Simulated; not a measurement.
# TlPt (P6/mmm): from the first guess to the electronic structure, part 3 of 4

Task: find the zero-pressure cell of TlPt (P6/mmm) and describe its electrons.

DFT r²SCAN, scalar-relativistic, plane waves, PAW (the target; the first runs use scalar-relativistic PBE). Earlier steps stand in the parts before.

### 4 Stepping to 24.748 Å³/atom, shape and atoms relaxed

File input.yaml:

```yaml
crystal:
  lattice:
    - [6.6820973723, 0.0, 0.0]
    - [-3.3410486861, 5.786866075, 0.0]
    - [0.0, 0.0, 3.8400103453]
  atoms:
    - { symbol: Tl, position: [0.5, 0.0, 0.0] }
    - { symbol: Tl, position: [0.5, 0.5, 0.0] }
    - { symbol: Tl, position: [0.0, 0.5, 0.0] }
    - { symbol: Pt, position: [0.0, 0.0, 0.0] }
    - { symbol: Pt, position: [0.3333333333, 0.6666666667, 0.5] }
    - { symbol: Pt, position: [0.6666666667, 0.3333333333, 0.5] }
basis:
  ecutwfc: 500
  ecutrho_ratio: 4
kpoints:
  mp_grid: { grid: [6, 6, 8] }
hamiltonian:
  xc: r2scan
scf:
  occupations: { method: gaussian, width: 0.05 }
output:
  forces: true
  stress: true
  eigenvalues: true
relax:
  f_tol: 0.01
  max_steps: 40
  cell: { stress_tol: 0.1, fix: [volume] }
```

Started as:

```
dft run input.yaml --threads 4 --pin off --max-ram 7168MiB --backend cpu --events-out ev --progress --plain --runs-dir out
```

Log:

```text
Warning: RAYON_NUM_THREADS=4 ignored (pool sized by the plan → 4); use --threads N
Engine: dft, aarch64-unknown-linux-gnu
Pseudopotentials: kind: paw
Pseudopotential: Tl, paw, valence charge 13, recommended cutoff 500 eV (meta_gga), Tl.paw
Pseudopotential: Pt, paw, valence charge 18, recommended cutoff 500 eV (meta_gga), Pt.paw
Functional definition: r2SCAN
  parameter k0 = 0.174
  parameter k1 = 0.065
  parameter a1 = 4.9479
  exchange = r2scan_x(k0 = k0, k1 = k1, a1 = a1)
  correlation = r2scan_c
Crystal: 6 atoms, lattice volume = 148.487 Å³
Basis set: ecut = 500 eV, 3711 PW (Γ), exchange–correlation on 200×200×120 points (64 copies of the dense FFT grid, shifted against one another)
Bands: 56, of which v1, the nominal top of the filled ones, is band 47 counted from 1 (46 counted from 0)
Symmetry: 24 space group operations
Space group: P6/mmm (ITA 191), of the structure as read, at distance tolerance 5.3e-5 Å
k-points: 35 of 288
Non-local potential: Tl, projectors of the file, l = 0: 2, l = 1: 2, l = 2: 2, l = 3: 1
Non-local potential: Pt, projectors of the file, l = 0: 3, l = 1: 2, l = 2: 2, l = 3: 1
PAW form: soft (Blöchl's): semilocal exchange-correlation on the pseudo side does not see the compensation charge
PAW frozen core: Tl, regenerated for the run's functional (the file was generated under x = pbe(κ = 0.804, μ = 0.2195149727645171), c = pbe(β = 0.06672455060314922))
PAW frozen core: Pt, regenerated for the run's functional (the file was generated under x = pbe(κ = 0.804, μ = 0.2195149727645171), c = pbe(β = 0.06672455060314922))
PAW one-centre angular grid: Tl, 590 points (default); XC on 160 Gauss nodes
PAW one-centre angular grid: Pt, 590 points (default); XC on 160 Gauss nodes
Initial density: superposition of atomic densities (neutral atoms: chi_scale 0, normalization atom), corrected by the library's trained network
Initial wavefunctions: pseudopotential atomic-orbital guess
Functional: x = r2scan, c = r2scan; τ floored in thin density (d = 2e-4 eV/Å³)
SCF iter   1: F=—  HF=-71983.179213 eV  |F-HF|=—  |Δ(HF+E_count)|=         —  Δρ=1.54e-2  dr2=5.98e-1  dr2_τ=8.90e-2  ethr=1.77e-3  ⟨swp⟩=6.1  Hψ=7143  notcnv=0  defer=6
preconditioner: auto → LDOS  [metal: Δε(μ)=0.045 eV  Ē_g=10.886 eV  σ=0.050 eV  W_gap=0.47  n_scr=44 (ndim 8)  ℏωp=25.3 eV  f_vac=0.037  D(μ)=2.53/eV (n_scr^D=8)  β→1.0]
SCF iter   2: F=—  HF=-71983.191317 eV  |F-HF|=—  |Δ(HF+E_count)|=   1.21e-2  Δρ=1.66e-2  dr2=5.33e-1  dr2_τ=1.00e-1  ethr=6.43e-4  ⟨swp⟩=2.0  Hψ=3750  notcnv=0  defer=103
SCF iter   3: F=—  HF=-71983.105601 eV  |F-HF|=—  |Δ(HF+E_count)|=   8.57e-2  Δρ=1.93e-3  dr2=1.56e-2  dr2_τ=1.75e-3  ethr=5.73e-4  ⟨swp⟩=2.6  Hψ=3165  notcnv=0  defer=103
SCF iter   4: F=—  HF=-71983.104844 eV  |F-HF|=—  |Δ(HF+E_count)|=   7.57e-4  Δρ=8.07e-4  dr2=1.13e-3  dr2_τ=3.39e-4  ethr=1.68e-5  ⟨swp⟩=1.6  Hψ=2743  notcnv=0  defer=103
SCF iter   5: F=—  HF=-71983.104712 eV  |F-HF|=—  |Δ(HF+E_count)|=   1.32e-4  Δρ=1.54e-4  dr2=2.05e-5  dr2_τ=2.98e-6  ethr=1.21e-6  ⟨swp⟩=2.1  Hψ=3050  notcnv=0  defer=103
SCF iter   6: F=—  HF=-71983.104620 eV  |F-HF|=—  |Δ(HF+E_count)|=   9.24e-5  Δρ=2.87e-5  dr2=3.29e-6  dr2_τ=1.52e-7  ethr=2.21e-8  ⟨swp⟩=2.0  Hψ=3410  notcnv=0  defer=103
SCF iter   7: F=-71983.104620 eV  HF=-71983.104620 eV  |F-HF|=5.82e-8  |Δ(HF+E_count)|=   4.93e-7  Δρ=8.11e-6  dr2=1.00e-7  dr2_τ=1.32e-8  ethr=1.08e-10  ⟨swp⟩=8.7  Hψ=9187  notcnv=0
SCF 1 converged in 7 iterations: F = -71983.104620 eV  dr2 = 1.00e-7
relax step   1: F+E_penalty+E_count = -71983.10462005 eV  Δ(F+E_penalty+E_count) = +0.000e0 eV  max|allowed force component| = 1.927e-17 eV/Å  Δτ_max = 0.0000 Å  P = -1.081 GPa  Ω = 148.487 Å³  fix = [volume]  reactions: volume -1.081 GPa  (7 SCF iters, dr2 threshold 1.00e-7 eV, accepted)
Basis set: ecut = 500 eV, 3687 PW (Γ), exchange–correlation on 200×200×120 points (64 copies of the dense FFT grid, shifted against one another)
Initial density: handed on by an earlier stage of this run
Initial wavefunctions: those handed on with the density
iter 1 solved again at ethr=7.77e-7 eV; its pass at ethr=3.10e-3 eV (dr2=7.23e-4 eV) is discarded
SCF iter   1: F=—  HF=-71983.098190 eV  |F-HF|=—  |Δ(HF+E_count)|=         —  Δρ=4.72e-4  dr2=5.57e-4  dr2_τ=8.15e-3  ethr=7.77e-7  ⟨swp⟩=3.0  Hψ=9893  notcnv=0
preconditioner: auto → LDOS  [metal: Δε(μ)=0.038 eV  Ē_g=10.815 eV  σ=0.050 eV  W_gap=0.38  n_scr=44 (ndim 8)  ℏωp=25.3 eV  f_vac=0.037  D(μ)=2.62/eV (n_scr^D=8)  β→1.0]
SCF iter   2: F=—  HF=-71983.107094 eV  |F-HF|=—  |Δ(HF+E_count)|=   8.90e-3  Δρ=8.53e-4  dr2=1.51e-3  dr2_τ=1.16e-4  ethr=5.99e-7  ⟨swp⟩=2.0  Hψ=3595  notcnv=0  recentre
SCF iter   3: F=—  HF=-71983.106897 eV  |F-HF|=—  |Δ(HF+E_count)|=   1.97e-4  Δρ=2.89e-4  dr2=1.01e-4  dr2_τ=5.79e-6  ethr=5.99e-7  ⟨swp⟩=2.0  Hψ=2597  notcnv=0
SCF iter   4: F=—  HF=-71983.106822 eV  |F-HF|=—  |Δ(HF+E_count)|=   7.51e-5  Δρ=1.32e-4  dr2=2.82e-5  dr2_τ=4.38e-6  ethr=1.09e-7  ⟨swp⟩=2.0  Hψ=3200  notcnv=0
SCF iter   5: F=—  HF=-71983.106825 eV  |F-HF|=—  |Δ(HF+E_count)|=   3.19e-6  Δρ=1.04e-4  dr2=2.28e-5  dr2_τ=1.10e-6  ethr=3.04e-8  ⟨swp⟩=2.0  Hψ=3405  notcnv=0
SCF iter   6: F=—  HF=-71983.106823 eV  |F-HF|=—  |Δ(HF+E_count)|=   1.73e-6  Δρ=7.01e-5  dr2=1.03e-5  dr2_τ=1.47e-7  ethr=2.45e-8  ⟨swp⟩=1.0  Hψ=1960  notcnv=0
SCF iter   7: F=—  HF=-71983.106822 eV  |F-HF|=—  |Δ(HF+E_count)|=   8.37e-7  Δρ=3.84e-5  dr2=3.19e-6  dr2_τ=5.51e-8  ethr=1.11e-8  ⟨swp⟩=1.0  Hψ=1960  notcnv=0
SCF iter   8: F=—  HF=-71983.106822 eV  |F-HF|=—  |Δ(HF+E_count)|=   2.55e-7  Δρ=1.96e-5  dr2=8.60e-7  dr2_τ=2.11e-8  ethr=3.43e-9  ⟨swp⟩=1.0  Hψ=1960  notcnv=0
SCF iter   9: F=-71983.106822 eV  HF=-71983.106822 eV  |F-HF|=7.04e-8  |Δ(HF+E_count)|=   6.60e-8  Δρ=7.80e-6  dr2=1.35e-7  dr2_τ=3.62e-9  ethr=3.91e-10  ⟨swp⟩=4.2  Hψ=5712  notcnv=0
SCF 2 converged in 9 iterations: F = -71983.106822 eV  dr2 = 1.35e-7
relax step   2: F+E_penalty+E_count = -71983.10682192 eV  Δ(F+E_penalty+E_count) = -2.202e-3 eV  max|allowed force component| = 2.294e-17 eV/Å  Δτ_max = 0.0000 Å  P = -1.280 GPa  Ω = 148.487 Å³  energy of the carried Pulay correction = -1.198e-5 eV  fix = [volume]  reactions: volume -1.280 GPa  (9 SCF iters, dr2 threshold 3.63e-7 eV, accepted)
iter 1 solved again at ethr=3.27e-7 eV; its pass at ethr=3.10e-3 eV (dr2=3.04e-4 eV) is discarded
SCF iter   1: F=—  HF=-71983.104033 eV  |F-HF|=—  |Δ(HF+E_count)|=         —  Δρ=2.89e-4  dr2=2.07e-4  dr2_τ=3.03e-3  ethr=3.27e-7  ⟨swp⟩=3.0  Hψ=9289  notcnv=0
preconditioner: auto → LDOS  [metal: Δε(μ)=0.035 eV  Ē_g=10.812 eV  σ=0.050 eV  W_gap=0.34  n_scr=44 (ndim 8)  ℏωp=25.3 eV  f_vac=0.038  D(μ)=2.90/eV (n_scr^D=8)  β→1.0]
SCF iter   2: F=—  HF=-71983.107364 eV  |F-HF|=—  |Δ(HF+E_count)|=   3.33e-3  Δρ=5.02e-4  dr2=4.98e-4  dr2_τ=4.07e-5  ethr=2.23e-7  ⟨swp⟩=2.0  Hψ=3595  notcnv=0  recentre
SCF iter   3: F=—  HF=-71983.107290 eV  |F-HF|=—  |Δ(HF+E_count)|=   7.39e-5  Δρ=1.86e-4  dr2=4.45e-5  dr2_τ=2.58e-6  ethr=2.23e-7  ⟨swp⟩=2.0  Hψ=2195  notcnv=0
SCF iter   4: F=—  HF=-71983.107201 eV  |F-HF|=—  |Δ(HF+E_count)|=   8.90e-5  Δρ=9.32e-5  dr2=1.49e-5  dr2_τ=1.33e-6  ethr=4.78e-8  ⟨swp⟩=2.0  Hψ=2219  notcnv=0
SCF iter   5: F=—  HF=-71983.107202 eV  |F-HF|=—  |Δ(HF+E_count)|=   1.54e-6  Δρ=5.09e-5  dr2=5.45e-6  dr2_τ=4.05e-7  ethr=1.60e-8  ⟨swp⟩=2.0  Hψ=3271  notcnv=0
SCF iter   6: F=—  HF=-71983.107202 eV  |F-HF|=—  |Δ(HF+E_count)|=   3.13e-7  Δρ=3.75e-5  dr2=2.98e-6  dr2_τ=4.43e-8  ethr=5.86e-9  ⟨swp⟩=1.0  Hψ=1960  notcnv=0
SCF iter   7: F=—  HF=-71983.107202 eV  |F-HF|=—  |Δ(HF+E_count)|=   2.38e-7  Δρ=2.22e-5  dr2=1.08e-6  dr2_τ=1.89e-8  ethr=3.21e-9  ⟨swp⟩=1.0  Hψ=1960  notcnv=0
SCF iter   8: F=—  HF=-71983.107202 eV  |F-HF|=—  |Δ(HF+E_count)|=   8.54e-8  Δρ=1.22e-5  dr2=3.40e-7  dr2_τ=8.68e-9  ethr=1.16e-9  ⟨swp⟩=1.0  Hψ=1960  notcnv=0
SCF iter   9: F=—  HF=-71983.107202 eV  |F-HF|=—  |Δ(HF+E_count)|=   2.64e-8  Δρ=5.90e-6  dr2=7.65e-8  dr2_τ=2.17e-9  ethr=3.65e-10  ⟨swp⟩=1.0  Hψ=1960  notcnv=0
SCF iter  10: F=-71983.107202 eV  HF=-71983.107202 eV  |F-HF|=4.51e-10  |Δ(HF+E_count)|=   6.72e-9  Δρ=5.81e-7  dr2=7.78e-10  dr2_τ=4.50e-11  ethr=5.66e-11  ⟨swp⟩=4.1  Hψ=5953  notcnv=0
SCF 3 converged in 10 iterations: F = -71983.107202 eV  dr2 = 7.78e-10
relax step   3: F+E_penalty+E_count = -71983.10720154 eV  Δ(F+E_penalty+E_count) = -3.796e-4 eV  max|allowed force component| = 1.079e-17 eV/Å  Δτ_max = 0.0000 Å  P = -1.402 GPa  Ω = 148.487 Å³  energy of the carried Pulay correction = -1.932e-5 eV  fix = [volume]  reactions: volume -1.402 GPa  (10 SCF iters, dr2 threshold 5.26e-8 eV, accepted)
Initial wavefunctions: pseudopotential atomic-orbital guess (no wavefunctions were taken with the density)
iter 1 solved again at ethr=1.20e-7 eV; its pass at ethr=3.10e-3 eV (dr2=1.12e-4 eV) is discarded
SCF iter   1: F=—  HF=-71983.107274 eV  |F-HF|=—  |Δ(HF+E_count)|=         —  Δρ=8.21e-5  dr2=2.34e-7  dr2_τ=6.33e-7  ethr=1.20e-7  ⟨swp⟩=3.6  Hψ=12497  notcnv=0
preconditioner: auto → LDOS  [metal: Δε(μ)=0.038 eV  Ē_g=10.816 eV  σ=0.050 eV  W_gap=0.36  n_scr=44 (ndim 8)  ℏωp=25.3 eV  f_vac=0.038  D(μ)=3.09/eV (n_scr^D=14)  β→1.0]
SCF iter   2: F=—  HF=-71983.107240 eV  |F-HF|=—  |Δ(HF+E_count)|=   3.41e-5  Δρ=4.18e-6  dr2=2.13e-8  dr2_τ=1.71e-9  ethr=2.52e-10  ⟨swp⟩=2.7  Hψ=3554  notcnv=0
SCF iter   3: F=—  HF=-71983.107240 eV  |F-HF|=—  |Δ(HF+E_count)|=   3.68e-9  Δρ=1.83e-6  dr2=2.86e-9  dr2_τ=5.29e-10  ethr=2.29e-11  ⟨swp⟩=2.0  Hψ=3483  notcnv=0
SCF iter   4: F=-71983.107240 eV  HF=-71983.107240 eV  |F-HF|=1.89e-10  |Δ(HF+E_count)|=   1.92e-9  Δρ=3.04e-7  dr2=1.62e-10  dr2_τ=2.90e-11  ethr=1.00e-12  ⟨swp⟩=3.4  Hψ=7747  notcnv=0
SCF 4 converged in 4 iterations: F = -71983.107240 eV  dr2 = 1.62e-10
relax step   4: F+E_penalty+E_count = -71983.10723957 eV  Δ(F+E_penalty+E_count) = -3.803e-5 eV  max|allowed force component| = 2.043e-17 eV/Å  Δτ_max = 0.0000 Å  P = -1.402 GPa  Ω = 148.487 Å³  fix = [volume]  reactions: volume -1.402 GPa  stress off target by 9.45e-3 GPa on what of the cell is left free  SCF on the basis re-selected at this cell (its energy is not comparable with the rows above)  (4 SCF iters)
basis re-selected at this cell: Δ(F+E_penalty+E_count) = -3.803e-5 eV, ΔP = +0.000 GPa vs the last step (what re-selecting the basis moved, of the pressure what is left beyond the Pulay correction that the steps carried, after the strain that the cell walked since its last selection, with what the two solves' SCF thresholds leave and, on support functions, any second-order correction that the steps lacked; it is no measure of the basis error at this ecutwfc). This SCF's stress stands 9.45e-3 GPa from its target on what of the cell is left free (relax.cell.stress_tol is 1.00e-1 GPa) and its largest allowed force component is 2.04e-17 eV/Å (relax.f_tol is 1.00e-2 eV/Å): within both
SCF converged after 4 iterations
Free energy (F): -71983.107240 eV
Harris-Foulkes:  -71983.107240 eV  (|F-HF|=1.89e-10)
Internal energy: -71983.103379 eV  (E = F + TS)
E sigma→0 (E₀):  -71983.105309 eV
Entropy (-TS):   -0.003861 eV (-0.644 meV/atom)
Fermi energy:    11.811029 eV
--- Per-component energies (eV) ---
  E_band       = -925.785687
  E_kinetic    = 2932.701139
  E_local      = -9950.203702  (includes V_loc(G=0)·N_el)
  E_nonlocal   = 1564.969897
  E_hartree    = 3828.607594
  E_xc         = -1398.243696
  E_vxc        = -1473.017358  (∫ρ·V_xc dr)
  E_paw        = -59032.086692  (= ΣΔE_a)
  E_vpaw       = -1758.397850  (= ΣTr[D̂ρ^β])
  E_aug_tail   = 0.000528  (compensation charges beyond the density's cutoff)
  E_vtau       = 100.946803  (kinetic-family band-sum trace: ∫τ·v_τ [+ j·A + Jᵃ·Aᵃ] dr)
  E_ewald      = -9931.273246
  E_core_change = 2.424800  (= ΣΔE_core)
  E_smearing   = -0.003861  (= −TS)
  E_closure    = 0.000000  (closes the sum)
  Σ components = -71983.107240   (vs F -71983.107240, Δ=0.00e0)
--- Forces (eV/Å), atoms counted from 1 ---
  atom   1  Tl     0.00000000     0.00000000     0.00000000
  atom   2  Tl     0.00000000     0.00000000     0.00000000
  atom   3  Tl     0.00000000     0.00000000     0.00000000
  atom   4  Pt     0.00000000     0.00000000     0.00000000
  atom   5  Pt     0.00000000     0.00000000    -0.00000000
  atom   6  Pt    -0.00000000    -0.00000000     0.00000000
  max |Σ_I F_I| component: 2.31e-18 eV/Å
--- Stress (GPa, compression-positive) ---
       -1.406786      -0.000000      -0.000000
       -0.000000      -1.406786       0.000000
       -0.000000       0.000000      -1.392616
  P = ⅓ Tr σ = -1.4021 GPa (-14.021 kbar)
--- Band table (eV; the first three rows and the last of 35) ---
  k-point 0: bands = ["-88.0387", "-88.0386", "-86.4770", "-41.9016", "-41.9004", "-41.6440", "-41.6440", "-41.6398", "-41.6398", "-40.1690", "-40.1690", "-40.1411", "-0.9743", "-0.4597", "-0.4597", "-0.3905", "-0.3888", "-0.3888", "-0.3220", "-0.0878", "-0.0878", "0.0744", "0.0744", "0.1379", "0.1379", "0.1695", "0.3849", "2.0354", "5.8353", "5.9484", "5.9484", "8.3792", "8.3792", "8.7277", "8.7277", "8.8889", "9.8374", "9.8374", "9.9464", "9.9464", "10.1167", "10.4942", "11.0885", "11.0885", "11.3041", "11.3041", "11.5057", "11.5949", "11.5949", "14.0926", "18.1114", "18.3639", "18.3639", "18.4324", "20.7712", "20.7712"]
  k-point 1: bands = ["-88.0387", "-88.0386", "-86.4770", "-41.9020", "-41.9013", "-41.6438", "-41.6438", "-41.6399", "-41.6399", "-40.1690", "-40.1690", "-40.1416", "-0.9292", "-0.4572", "-0.4537", "-0.4537", "-0.3645", "-0.3645", "-0.2791", "-0.0730", "-0.0730", "0.0554", "0.0554", "0.1476", "0.1476", "0.1608", "0.3854", "2.1964", "5.8933", "5.8933", "6.1486", "8.4844", "8.4844", "8.7970", "8.7970", "8.8526", "9.4441", "9.4441", "10.0163", "10.0163", "10.1535", "10.6224", "11.0182", "11.0182", "11.3325", "11.3325", "11.4182", "12.0208", "12.0208", "12.8215", "18.4330", "18.4330", "18.5987", "18.6140", "18.6140", "18.8266"]
  k-point 2: bands = ["-88.0387", "-88.0386", "-86.4770", "-41.9036", "-41.9030", "-41.6434", "-41.6434", "-41.6401", "-41.6401", "-40.1689", "-40.1689", "-40.1428", "-0.8221", "-0.6060", "-0.4477", "-0.4477", "-0.3044", "-0.3044", "-0.1824", "-0.0409", "-0.0409", "0.0104", "0.0104", "0.1401", "0.1845", "0.1845", "0.3867", "2.6928", "5.7971", "5.7971", "7.0217", "8.5954", "8.5954", "8.6246", "8.6246", "8.6264", "9.2031", "9.2031", "10.1714", "10.2226", "10.2927", "10.2927", "10.9075", "10.9075", "11.1216", "11.4606", "11.4606", "12.0818", "12.6603", "12.6603", "16.1558", "16.2115", "16.2115", "18.4889", "18.8827", "18.8827"]
  k-point 34: bands = ["-88.0386", "-88.0386", "-86.4770", "-41.9055", "-41.9055", "-41.6430", "-41.6415", "-41.6415", "-41.6401", "-40.1688", "-40.1688", "-40.1445", "-0.5118", "-0.5118", "-0.3355", "-0.3269", "-0.3269", "-0.1839", "-0.0837", "-0.0334", "-0.0334", "-0.0164", "0.0160", "0.0160", "0.0892", "0.0892", "0.1913", "4.7528", "4.7528", "5.1855", "7.8068", "7.8068", "8.4850", "8.5554", "8.5642", "8.5642", "9.4128", "9.4128", "9.7826", "9.9059", "9.9059", "10.3235", "10.6702", "10.6702", "11.0373", "11.0373", "11.9006", "12.1531", "12.8336", "15.2573", "15.2573", "16.3692", "16.9446", "16.9446", "17.5157", "17.5157"]
--- Relaxed structure (3 steps of the walk, 3 accepted, 1 SCFs on fresh bases) ---
  F+E_penalty+E_count = -71983.10723957 eV   max|allowed force component| = 2.043e-17 eV/Å   (the final SCF, on the basis selected at the relaxed cell)
  cell:  # Å, volume = 148.4871 Å³
    - [6.649556174768158, -2.8726882788504672e-11, 2.6140382560466462e-30]
    - [-3.3247780873592006, 5.758684571255264, -5.240186370297911e-19]
    - [0.0, -3.4772482397980353e-19, 3.8776863312501377]
  atoms:
    - { symbol: Tl, position: [0.5, -8.077935669463161e-28, 1.393174736487137e-36] }
    - { symbol: Tl, position: [0.5, 0.5000000000000001, 1.2037062152420224e-35] }
    - { symbol: Tl, position: [2.7755575615628914e-17, 0.5, 0.0] }
    - { symbol: Pt, position: [7.652978901620418e-36, -1.3115970396382027e-35, 1.3931747365273748e-36] }
    - { symbol: Pt, position: [0.33333333333333337, 0.6666666666666669, 0.49999999999999994] }
    - { symbol: Pt, position: [0.6666666666666667, 0.33333333333333337, 0.49999999999999994] }
```

It took 35 s on 4 threads of Arm Neoverse V2, shared host; peak memory 0.92 GiB.

Step by step:

```
step  energy from step 1 (meV/atom)  largest force component (eV/Å)  pressure (GPa)  volume (Å³/atom)
   1                            0.0                           0.000           -1.08            24.748
   2                           -0.4                           0.000           -1.28            24.748
   3                           -0.4                           0.000           -1.40            24.748
   4                           -0.4                           0.000           -1.40            24.748
```

Step 1 is the start. Step 4 repeats the geometry before it on a plane-wave basis chosen anew for the final cell, which leaves the energy as it was.

In short: volume 24.748 Å³/atom, pressure -1.40 GPa, metallic.

### 5 Stepping to 24.131 Å³/atom, shape and atoms relaxed

Changes to input.yaml since step 4:

```diff
@@ -2,5 +2,5 @@
   lattice:
-    - [6.6820973723, 0.0, 0.0]
-    - [-3.3410486861, 5.786866075, 0.0]
-    - [0.0, 0.0, 3.8400103453]
+    - [6.5938267187, 0.0, 0.0]
+    - [-3.2969133593, 5.7104214466, 0.0]
+    - [0.0, 0.0, 3.8451877187]
   atoms:
```

Started as:

```
dft run input.yaml --threads 4 --pin off --max-ram 7168MiB --backend cpu --events-out ev --progress --plain --runs-dir out
```

Log, cut to the lines that bear on the results:

```text
Warning: RAYON_NUM_THREADS=4 ignored (pool sized by the plan → 4); use --threads N
[...]
Pseudopotentials: kind: paw
Pseudopotential: Tl, paw, valence charge 13, recommended cutoff 500 eV (meta_gga), Tl.paw
Pseudopotential: Pt, paw, valence charge 18, recommended cutoff 500 eV (meta_gga), Pt.paw
Functional definition: r2SCAN
[...]
Crystal: 6 atoms, lattice volume = 144.785 Å³
[...]
    - [6.5278167387607535, -2.857856006375723e-11, 0.0]
    - [-3.2639083693556272, 5.653255127030389, 0.0]
    - [0.0, 0.0, 3.9233468049116165]
  atoms:
    - { symbol: Tl, position: [0.49999999999999994, -4.0389678347315804e-28, 0.0] }
    - { symbol: Tl, position: [0.5, 0.5, 0.0] }
    - { symbol: Tl, position: [0.0, 0.5000000000000001, 0.0] }
    - { symbol: Pt, position: [-7.214455035347439e-35, -6.868277799404788e-35, 0.0] }
    - { symbol: Pt, position: [0.3333333333333333, 0.6666666666666667, 0.5] }
    - { symbol: Pt, position: [0.6666666666666667, 0.3333333333333333, 0.5] }
```

Run time: 33 s. Hardware: 4 threads of Arm Neoverse V2, shared host; peak memory 0.92 GiB.

Relaxation path:

```csv
step,energy from step 1 (meV/atom),largest force component (eV/Å),pressure (GPa),volume (Å³/atom)
1,0.0,0.000,0.62,24.131
2,-1.0,0.000,0.24,24.131
3,-1.5,0.000,-0.17,24.131
4,-1.5,0.000,-0.17,24.131
```

Step 1 is the start. Step 4 repeats the geometry before it on a plane-wave basis chosen anew for the final cell, which leaves the energy as it was.

Result: volume 24.131 Å³/atom, pressure -0.17 GPa, metallic.

### 6 Volume 24.053 Å³/atom, shape and atoms relaxed

Changes to input.yaml since step 5:

```diff
@@ -2,5 +2,5 @@
   lattice:
-    - [6.5938267187, 0.0, 0.0]
-    - [-3.2969133593, 5.7104214466, 0.0]
-    - [0.0, 0.0, 3.8451877187]
+    - [6.5207846526, 0.0, 0.0]
+    - [-3.2603923263, 5.6471651618, 0.0]
+    - [0.0, 0.0, 3.9191203822]
   atoms:
```

Started as:

```
dft run input.yaml --threads 4 --pin off --max-ram 7168MiB --backend cpu --events-out ev --progress --plain --runs-dir out
```

Log, cut to the lines that bear on the results:

```text
Warning: RAYON_NUM_THREADS=4 ignored (pool sized by the plan → 4); use --threads N
[...]
Pseudopotentials: kind: paw
Pseudopotential: Tl, paw, valence charge 13, recommended cutoff 500 eV (meta_gga), Tl.paw
Pseudopotential: Pt, paw, valence charge 18, recommended cutoff 500 eV (meta_gga), Pt.paw
Functional definition: r2SCAN
[...]
Crystal: 6 atoms, lattice volume = 144.317 Å³
[...]
    - [6.514632702551485, 0.0, 0.0]
    - [-3.2573163512757426, 5.641837416734458, 0.0]
    - [0.0, 0.0, 3.926525747322765]
  atoms:
    - { symbol: Tl, position: [0.49999999999999994, 0.0, 0.0] }
    - { symbol: Tl, position: [0.49999999999999994, 0.49999999999999994, 0.0] }
    - { symbol: Tl, position: [0.0, 0.49999999999999994, 0.0] }
    - { symbol: Pt, position: [3.8511916159543525e-36, 1.4210153009026892e-36, 0.0] }
    - { symbol: Pt, position: [0.3333333333333333, 0.6666666666666667, 0.5] }
    - { symbol: Pt, position: [0.6666666666666667, 0.3333333333333333, 0.5] }
```

Wall time 24 s (4 threads of Arm Neoverse V2, shared host); peak memory 0.89 GiB.

Relaxation path:

```csv
step,energy from step 1 (meV/atom),largest force component (eV/Å),pressure (GPa),volume (Å³/atom)
1,0.0,0.000,0.10,24.053
2,0.0,0.000,0.03,24.053
3,0.0,0.000,0.03,24.053
```

Step 1 is the start. Step 3 repeats the geometry before it on a plane-wave basis chosen anew for the final cell, which leaves the energy as it was.

This gives: volume 24.053 Å³/atom, pressure 0.03 GPa, metallic.

[end of part 3 of 4]
